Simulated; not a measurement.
# AlV3 (Fm-3m): from the first guess to the electronic structure, part 3 of 3

Task: find the zero-pressure cell of AlV3 (Fm-3m) and describe its electrons.

DFT PBE, scalar-relativistic, plane waves, PAW.

## Step 6: Bands and density of states at the final cell

input.yaml

```yaml
crystal:
  lattice:
    - [0.0, 3.0451091448, 3.0451091448]
    - [3.0451091448, 0.0, 3.0451091448]
    - [3.0451091448, 3.0451091448, 0.0]
  atoms:
    - { symbol: V, position: [0.75, 0.75, 0.75], spin: -1.45 }
    - { symbol: V, position: [0.25, 0.25, 0.25], spin: 1.45 }
    - { symbol: V, position: [0.0, 0.0, 0.0], spin: 0.05 }
    - { symbol: Al, position: [0.5, 0.5, 0.5] }
basis:
  ecutwfc: 420
  ecutrho_ratio: 4
kpoints:
  mp_grid: { grid: [12, 12, 12] }
  band_path:
    path:
      - [[0.0, 0.0, 0.0], [0.5, 0.0, 0.5], [0.625, 0.25, 0.625]]
      - [[0.375, 0.375, 0.75], [0.0, 0.0, 0.0], [0.5, 0.5, 0.5], [0.5, 0.25, 0.75], [0.5, 0.0, 0.5]]
    npoints: 14
hamiltonian:
  xc: pbe
scf:
  occupations: { method: gaussian, width: 0.05 }
  lower_state_search: "off"
  n_extra_bands: 21
output:
  forces: true
  stress: true
  eigenvalues: true
  populations: true
  dos: { projected: true, de: 0.02, nscf_kmesh: { grid: [18, 18, 18] } }
  bader: true
magnetization:
  spin_polarized: true
checkpoint:
  read: start.run
  write: ck
  compress: false
  write_wavefunctions: false
  write_every: 100000
```

It reads its starting density from start.run, saved by an earlier run on this cell.

Started as:

```bash
$ dft run input.yaml --threads 4 --pin off --max-ram 10240MiB --backend cpu --events-out ev --progress --plain --runs-dir out
```

Log:

```text
Warning: RAYON_NUM_THREADS=4 ignored (pool sized by the plan → 4); use --threads N
scf.n_extra_bands = 21 over 21 filled bands (N_el = 42.0): the run solves 42 bands
Engine: dft, aarch64-unknown-linux-gnu
Pseudopotentials: kind: paw
Pseudopotential: V, paw, valence charge 13, recommended cutoff 420 eV (normal), V.paw
Pseudopotential: Al, paw, valence charge 3, recommended cutoff 420 eV (normal), Al.paw
Functional definition: PBE
  parameter kappa = 0.804
  parameter beta = 0.06672455060314922
  exchange = pbe_x(kappa = kappa, mu = beta*pi^2/3)
  correlation = pbe_c(beta = beta)
Crystal: 4 atoms, lattice volume = 56.473 Å³
Basis set: ecut = 420 eV, 1067 PW (Γ), exchange–correlation on 60×60×60 points (8 copies of the dense FFT grid, shifted against one another)
Bands: 42, of which v1, the nominal top of the filled ones, is band 21 counted from 1 (20 counted from 0)
Symmetry: 24 space group operations
Space group: F-43m (ITA 216), of the structure as read, at distance tolerance 3.8e-5 Å
Magnetic group: BNS 216.74 (UNI 1576), of the structure as read, at distance tolerance 3.8e-5 Å
k-points: 72 of 1728 (time reversal used)
Non-local potential: V, projectors of the file, l = 0: 3, l = 1: 2, l = 2: 3, l = 3: 1
Non-local potential: Al, projectors of the file, l = 0: 2, l = 1: 2, l = 2: 1
PAW form: soft (Blöchl's): semilocal exchange-correlation on the pseudo side does not see the compensation charge
PAW one-centre angular grid: V, 590 points (default); XC on 64 Gauss nodes
PAW one-centre angular grid: Al, 110 points (default); XC on 64 Gauss nodes
Initial density: read from a saved state, or passed on in memory by an earlier SCF of this step, an earlier step, the calling program or the single point that the run made first
Stability of the state it starts from, as read at its close in the collinear treatment: not read negative (Ritz values of 1 − χ₀K, real part plus size of imaginary part, from 0.42 to 0.45, by its mixing steps under the symmetry group of the SCF that read it); its run was given moments
Starting moments: Σ|m| = 2.95 μB on 3 of 4 sites; this step starts from the density that it was given
Initial wavefunctions: pseudopotential atomic-orbital guess
Functional: x = pbe(κ = 0.804, μ = 0.2195149727645171), c = pbe(β = 0.06672455060314922)
iter 1 solved again at ethr=4.28e-9 eV; its pass at ethr=3.10e-3 eV (dr2=1.80e-6 eV) is discarded
SCF iter   1: F=—  HF=-9275.247870 eV  |F-HF|=—  |Δ(HF+E_count)|=         —  Δρ=3.02e-6 (↑3.02e-6 ↓1.80e-6)  dr2=2.04e-8  dr2_m=3.12e-10  M=-0.000 μB ∫|m|=3.386 μB  β_m=0.30  ethr=4.28e-9  ⟨swp⟩=3.4  Hψ=39116  notcnv=0
preconditioner: auto → none  [insulator: Δε(μ)=0.129 eV  Ē_g=9.433 eV  σ=0.050 eV  W_gap=0.93  n_scr=14 (ndim 8)  ℏωp=21.0 eV  f_vac=0.000  D(μ)=0.13/eV (n_scr^D=0)  ε∞_Penn≈5.9]
SCF iter   2: F=—  HF=-9275.247870 eV  |F-HF|=—  |Δ(HF+E_count)|=   4.77e-8  Δρ=1.32e-5 (↑1.32e-5 ↓7.12e-6)  dr2=3.67e-7  dr2_m=7.13e-9  M=0.000 μB ∫|m|=3.386 μB  β_m=0.30  ethr=4.85e-11  ⟨swp⟩=6.0  Hψ=17099  notcnv=0
SCF iter   3: F=-9275.247870 eV  HF=-9275.247870 eV  |F-HF|=1.42e-9  |Δ(HF+E_count)|=   1.95e-8  Δρ=9.12e-7 (↑4.83e-7 ↓9.12e-7)  dr2=1.53e-9  dr2_m=5.08e-11  M=-0.000 μB ∫|m|=3.386 μB  ethr=4.85e-11  ⟨swp⟩=1.3  Hψ=12745  notcnv=0
SCF 1 converged in 3 iterations: F = -9275.247870 eV  dr2 = 1.53e-9
NSCF: frozen V_eff on 86 k-points
NSCF: frozen V_eff on 195 k-points
SCF converged after 3 iterations
Magnetization: -0.0000 μB (21.0000 up, 21.0000 down)
Absolute magnetization: 3.4245 μB (∫|ρ↑−ρ↓|, with the PAW one-centre terms)
Spin contamination: 1.1346 ħ² per cell (⟨S²⟩ above its minimum at these occupations)
Per-site moments (μB) at R_I (Å): [(-1.3162330322272626, 1.0878210241359063), (1.3162287317054162, 1.0878210241359065), (3.715121480265027e-6, 1.0878210241359063), (-4.154563118257332e-8, 1.0878210241359065)]
Free energy (F): -9275.247870 eV
Harris-Foulkes:  -9275.247870 eV  (|F-HF|=1.42e-9)
Internal energy: -9275.247706 eV  (E = F + TS)
E sigma→0 (E₀):  -9275.247788 eV
Entropy (-TS):   -0.000164 eV (-0.041 meV/atom)
Fermi energy:    14.081755 eV
--- Per-component energies (eV) ---
  E_band       = -507.610977
  E_kinetic    = 1031.298947
  E_local      = -3353.491334  (includes V_loc(G=0)·N_el)
  E_nonlocal   = -125.009136
  E_hartree    = 1531.544479
  E_xc         = -431.290685
  E_vxc        = -525.239385  (∫ρ·V_xc dr)
  E_paw        = -3806.782384  (= ΣΔE_a)
  E_vpaw       = -598.260065  (= ΣTr[D̂ρ^β])
  E_aug_tail   = 0.000810  (compensation charges beyond the density's cutoff)
  E_ewald      = -4121.518403
  E_smearing   = -0.000164  (= −TS)
  E_closure    = -0.000000  (closes the sum)
  Σ components = -9275.247870   (vs F -9275.247870, Δ=0.00e0)
--- Forces (eV/Å), atoms counted from 1 ---
  atom   1  V     -0.00000000     0.00000000    -0.00000000
  atom   2  V      0.00000000    -0.00000000    -0.00000000
  atom   3  V     -0.00000000    -0.00000000     0.00000000
  atom   4  Al     0.00000000    -0.00000000    -0.00000000
  max |Σ_I F_I| component: 5.55e-17 eV/Å
--- Stress (GPa, compression-positive) ---
       -0.000937      -0.000000      -0.000000
        0.000000      -0.000937      -0.000000
       -0.000000      -0.000000      -0.000937
  P = ⅓ Tr σ = -0.0009 GPa (-0.009 kbar)
--- Band table (eV; the first three rows and the last of 144) ---
  k-point 0 ↑: bands = ["-50.3479", "-49.6222", "-49.0396", "-24.2230", "-24.2230", "-24.2230", "-23.4919", "-23.4919", "-23.4919", "-22.8759", "-22.8759", "-22.8759", "5.8525", "11.7358", "11.7358", "11.8137", "11.8137", "11.8137", "13.5266", "13.5266", "13.5266", "15.8490", "15.8490", "15.8490", "16.1387", "16.1387", "16.8003", "16.8003", "19.9386", "20.3714", "20.3714", "20.3714", "21.2078", "21.2078", "21.2078", "23.8004", "23.8004", "23.8004", "25.2633", "26.4716", "26.4716", "32.5676"]
  k-point 1 ↑: bands = ["-50.3476", "-49.6222", "-49.0400", "-24.2239", "-24.2239", "-24.2235", "-23.4918", "-23.4918", "-23.4907", "-22.8773", "-22.8753", "-22.8753", "5.9438", "11.6221", "11.6221", "11.7369", "12.0000", "12.0000", "13.4812", "13.5089", "13.5089", "15.7060", "15.7600", "15.7600", "16.1398", "16.1398", "16.8019", "16.8019", "19.7881", "20.3784", "20.3784", "20.4353", "20.9960", "21.1660", "21.1660", "23.7459", "23.7459", "24.1810", "25.6290", "26.7805", "26.7805", "32.8409"]
  k-point 2 ↑: bands = ["-50.3466", "-49.6222", "-49.0412", "-24.2262", "-24.2262", "-24.2246", "-23.4914", "-23.4914", "-23.4882", "-22.8806", "-22.8736", "-22.8736", "6.2125", "11.5161", "11.5523", "11.5523", "12.2740", "12.2740", "13.3116", "13.4650", "13.4650", "15.4195", "15.5331", "15.5331", "16.1374", "16.1374", "16.7858", "16.7858", "19.2495", "19.9808", "20.3879", "20.3879", "21.0290", "21.0290", "21.6360", "23.7537", "23.7537", "24.6023", "26.8122", "27.5485", "27.5485", "32.7712"]
  k-point 71 ↓: bands = ["-50.3408", "-49.6216", "-49.0481", "-24.2613", "-24.2488", "-24.2042", "-23.5438", "-23.4807", "-23.4333", "-22.9085", "-22.8533", "-22.8518", "8.6793", "10.5530", "10.6948", "11.5432", "12.5424", "13.1329", "13.2683", "13.3635", "13.7209", "14.5506", "14.6788", "15.0841", "15.8290", "15.9660", "16.0958", "16.2675", "16.9069", "17.1250", "17.1399", "21.9977", "23.0002", "23.0019", "23.0138", "26.4588", "27.2384", "27.5229", "27.6354", "28.8703", "30.6596", "30.6786"]
--- Löwdin populations: 4 sites ---
  site symbol       q [e]    m [muB]
     0      V     12.5172    -1.5981
     1      V     12.5172     1.5981
     2      V     12.7051     0.0000
     3     Al      3.8604    -0.0000
  spilling = 0.009527 (of n_electrons = 42.000000)
--- Bader charges: 4 sites ---
  site symbol  charge [e]  shift [e]    m [muB]
     0      V      0.0828     0.0019    -1.5027
     1      V      0.0827     0.0019     1.5027
     2      V      0.0420     0.0043     0.0000
     3     Al     -0.2075     0.0006     0.0000
  estimated error of the sums over rays = 8.9e-4 e
```

Wall time 36 s (4 threads of Arm Neoverse V1, shared host); peak memory 0.76 GiB.

Result: volume 14.118 Å³/atom, pressure 0.00 GPa, gap on the mesh 0.13 eV, moments in the atoms' spheres V -1.32, 1.32 μB.

Band energies at the corners of the path (eV from the valence-band top), the three nearest on each side:

```csv
point,filled,empty
Γ ↑,-0.47 -0.47 -0.47,1.85 1.85 1.85
X ↑,-0.70 -0.57 -0.57,0.61 0.89 0.89
U ↑,-0.59 -0.45 -0.39,0.57 0.58 1.21
K ↑,-0.59 -0.45 -0.39,0.57 0.58 1.21
L ↑,-1.00 -0.46 -0.46,0.58 0.58 0.58
W ↑,-0.72 -0.63 -0.27,0.56 0.68 1.09
Γ ↓,-0.47 -0.47 -0.47,1.85 1.85 1.85
X ↓,-0.70 -0.57 -0.57,0.61 0.89 0.89
U ↓,-0.59 -0.45 -0.39,0.57 0.58 1.21
K ↓,-0.59 -0.45 -0.39,0.57 0.58 1.21
L ↓,-1.00 -0.46 -0.46,0.58 0.58 0.58
W ↓,-0.72 -0.63 -0.27,0.56 0.68 1.09
```

Highest filled and lowest empty level along the path:

```csv
distance (1/Å),highest filled (eV),lowest empty (eV)
0.00,-0.47,1.85
0.22,-0.44,1.64
0.44,-0.39,1.20
0.66,-0.36,0.86
0.88,-0.48,0.78
1.06,-0.57,0.62
1.14,-0.57,0.68
1.21,-0.54,0.70
1.29,-0.47,0.66
1.37,-0.40,0.60
1.47,-0.31,0.43
1.71,-0.02,0.16
1.94,-0.31,0.72
2.18,-0.43,1.40
2.41,-0.46,1.82
2.62,-0.48,1.75
2.81,-0.54,1.39
3.00,-0.58,1.10
3.19,-0.53,0.73
3.38,-0.46,0.58
3.54,-0.35,0.50
3.70,-0.21,0.39
3.85,-0.17,0.39
4.01,-0.25,0.54
4.15,-0.28,0.56
4.26,-0.35,0.59
4.37,-0.47,0.67
4.48,-0.56,0.72
4.59,-0.57,0.63
```

States per cell in windows of 1 eV (zero at the valence-band top), total and by projection:

```csv
from,to,up,down,V 3d,Al 3p,V 4s,Al 3s
-7,-6,0.33,0.33,0.05,0.06,0.29,0.23
-6,-5,0.51,0.51,0.24,0.04,0.19,0.53
-5,-4,0.18,0.18,0.07,0.16,0.10,0.01
-4,-3,0.92,0.92,0.71,0.65,0.31,0.11
-3,-2,1.74,1.74,2.15,0.86,0.38,0.02
-2,-1,2.11,2.11,3.52,0.37,0.21,0.01
-1,0,3.06,3.06,5.22,0.51,0.05,0.05
0,1,1.91,1.91,3.44,0.09,0.09,0.05
1,2,2.19,2.19,4.16,0.06,0.07,0.02
2,3,3.48,3.48,6.57,0.20,0.08,0.06
3,4,1.23,1.23,1.68,0.40,0.20,0.05
```

The projection uses the shells of the potentials' files: it has no valence p orbitals on V, so such weight is missing from the shares.

Spin moments on the atoms, as numbers (put along z; the direction is arbitrary without spin–orbit coupling):

```csv
atom,x (μB),y (μB),z (μB)
V1,0.00,0.00,-1.32
V2,0.00,0.00,1.32
```

## Step 7: What came out

This closing draws on all 3 parts. Changes of volume or cell count from the first structure of part 1.

| quantity | value |
| --- | --- |
| space group | Fm-3m (No. 225) |
| conventional cell | a = 6.090 Å, b = 6.090 Å, c = 6.090 Å, α = 90.00°, β = 90.00°, γ = 90.00° |
| volume | 14.118 Å³/atom |
| pressure | 0.00 GPa |
| gap | 0.12 eV on the path, direct |
| spin moments in spheres | V -1.32, 1.32 μB |
| Bader charges | V +0.08, +0.04; Al -0.21 e |

In words: Over the 3 runs shown the cell moved from 14.50 to 14.12 Å³/atom, a change of -2.6 %, where the pressure is zero within 0.01 GPa. Only this one magnetic order is considered here. The valence top lies between K and Γ and the conduction bottom between K and Γ, 0.12 eV higher: a direct gap; the top 0.3 eV of the valence band is led by V 3d (88 % of the projected weight), the lowest 0.3 eV of the conduction band by V 3d (91 % of the projected weight). V gives up the most charge, +0.08 e by Bader's partition. A measured lattice constant a of AlV3 is 6.144 Å (“Antiferromagnetic phase of the gapless semiconductor V3Al”, 2015, arxiv:1502.07318); the calculated 6.090 Å misses it by -0.9 %. The calculation is for 0 K without zero-point motion.
